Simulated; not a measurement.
# The series with 28 electrons, Ni to Hs⁸⁰⁺

An exercise on one series of results from a longer session: the logs are not shown, and one member is left open.

The numbers are computed with a radial shooting solver on a logarithmic mesh, Libxc functionals (scalar-relativistic Kohn-Sham, PBE, spin-polarised, spherical densities, point nucleus; open shells are filled with parallel spins first), except any that are marked as measured or tabulated.

**What is computed**

* electrons: 28
* ions: Ni, As⁵⁺, Sr¹⁰⁺, Tc¹⁵⁺, Cd²⁰⁺, I²⁵⁺, Ce³⁰⁺, Eu³⁵⁺, Er⁴⁰⁺, Ta⁴⁵⁺, Pt⁵⁰⁺, Bi⁵⁵⁺, Ra⁶⁰⁺, Np⁶⁵⁺, Cf⁷⁰⁺, Lr⁷⁵⁺, Hs⁸⁰⁺
* configuration: [Ar] 3d8 4s2

Outer shells as boxes (Hund's rule):

[Ar] 3d8 4s2
```
[Ar] core
3d [↑↓][↑↓][↑↓][↑ ][↑ ]
4s [↑↓]
```

The first run:

Settings of this run:

```text
Z 28
configuration [Ar] 3d8 4s2
relativity scalar-relativistic
functional pbe,pbe
spin polarised
nucleus point
c 137.035999084
```

Among the steps run: Ni; As⁵⁺; Sr¹⁰⁺; Tc¹⁵⁺; Cd²⁰⁺; I²⁵⁺; Ce³⁰⁺; Eu³⁵⁺; Er⁴⁰⁺; Ta⁴⁵⁺; Pt⁵⁰⁺; Bi⁵⁵⁺; Ra⁶⁰⁺; Np⁶⁵⁺; Cf⁷⁰⁺; Lr⁷⁵⁺; Hs⁸⁰⁺.

One table of the session follows, with a row left open; its other results are not shown here.

```
  ion  E (hartree)  ε(3p down) (eV)  ε(3d up) (eV)  ε(3d down) (eV)  ε(4s up) (eV)
   Ni  -1520.57349          -70.162         -9.767           -7.792         -5.810
 As⁵⁺  -2251.35955          -222.90        -132.00          -128.82        -77.767
Sr¹⁰⁺  -3139.38349          -463.43        -340.26          -335.97        -199.42
Tc¹⁵⁺  -4187.07988          -784.75        -627.42          -622.06        -367.55
Cd²⁰⁺  -5398.04513          -1186.1        -991.97          -985.55        -582.06
 I²⁵⁺  -6776.74493          -1668.0        -1433.4          -1426.0        -843.69
Ce³⁰⁺   -8328.5403          -2231.4        -1951.8          -1943.3        -1153.6
Eu³⁵⁺  -10059.7989          -2877.6        -2547.2          -2537.6        -1513.3
Er⁴⁰⁺  -11978.0670          -3608.2        -3219.9          -3209.3        -1924.9
Ta⁴⁵⁺  -14092.3077          -4425.0        -3970.2          -3958.6        -2390.5
Pt⁵⁰⁺  -16413.2293          -5330.2        -4798.7          -4786.1        -2913.1
Bi⁵⁵⁺            ?                ?              ?                ?              ?
Ra⁶⁰⁺  -21729.6052          -7414.9        -6692.2          -6677.4        -4144.4
Np⁶⁵⁺  -24760.3837          -8599.9        -7758.3          -7742.5        -4862.7
Cf⁷⁰⁺  -28070.8879          -9884.1        -8904.9          -8888.0        -5658.2
Lr⁷⁵⁺  -31693.4752         -11270.7       -10132.5         -10114.6        -6539.8
Hs⁸⁰⁺  -35671.9201         -12763.5       -11441.8         -11422.9        -7519.7
```

Q: Estimate the row for Bi⁵⁵⁺ from the others.

The run gave: E (hartree): -18953.7414; ε(3p down) (eV): -6326.0; ε(3d up) (eV): -5705.8; ε(3d down) (eV): -5692.2; ε(4s up) (eV): -3496.3. In the column «E (hartree)» it lies between Ra⁶⁰⁺ (-21729.6052) and Pt⁵⁰⁺ (-16413.2293).

The configuration is held, so it need not be the ground state of every ion.

Time and hardware: 17 timed runs behind this took 0.17 to 0.2 s of wall time each (median 0.19 s), on one thread (processor not recorded).
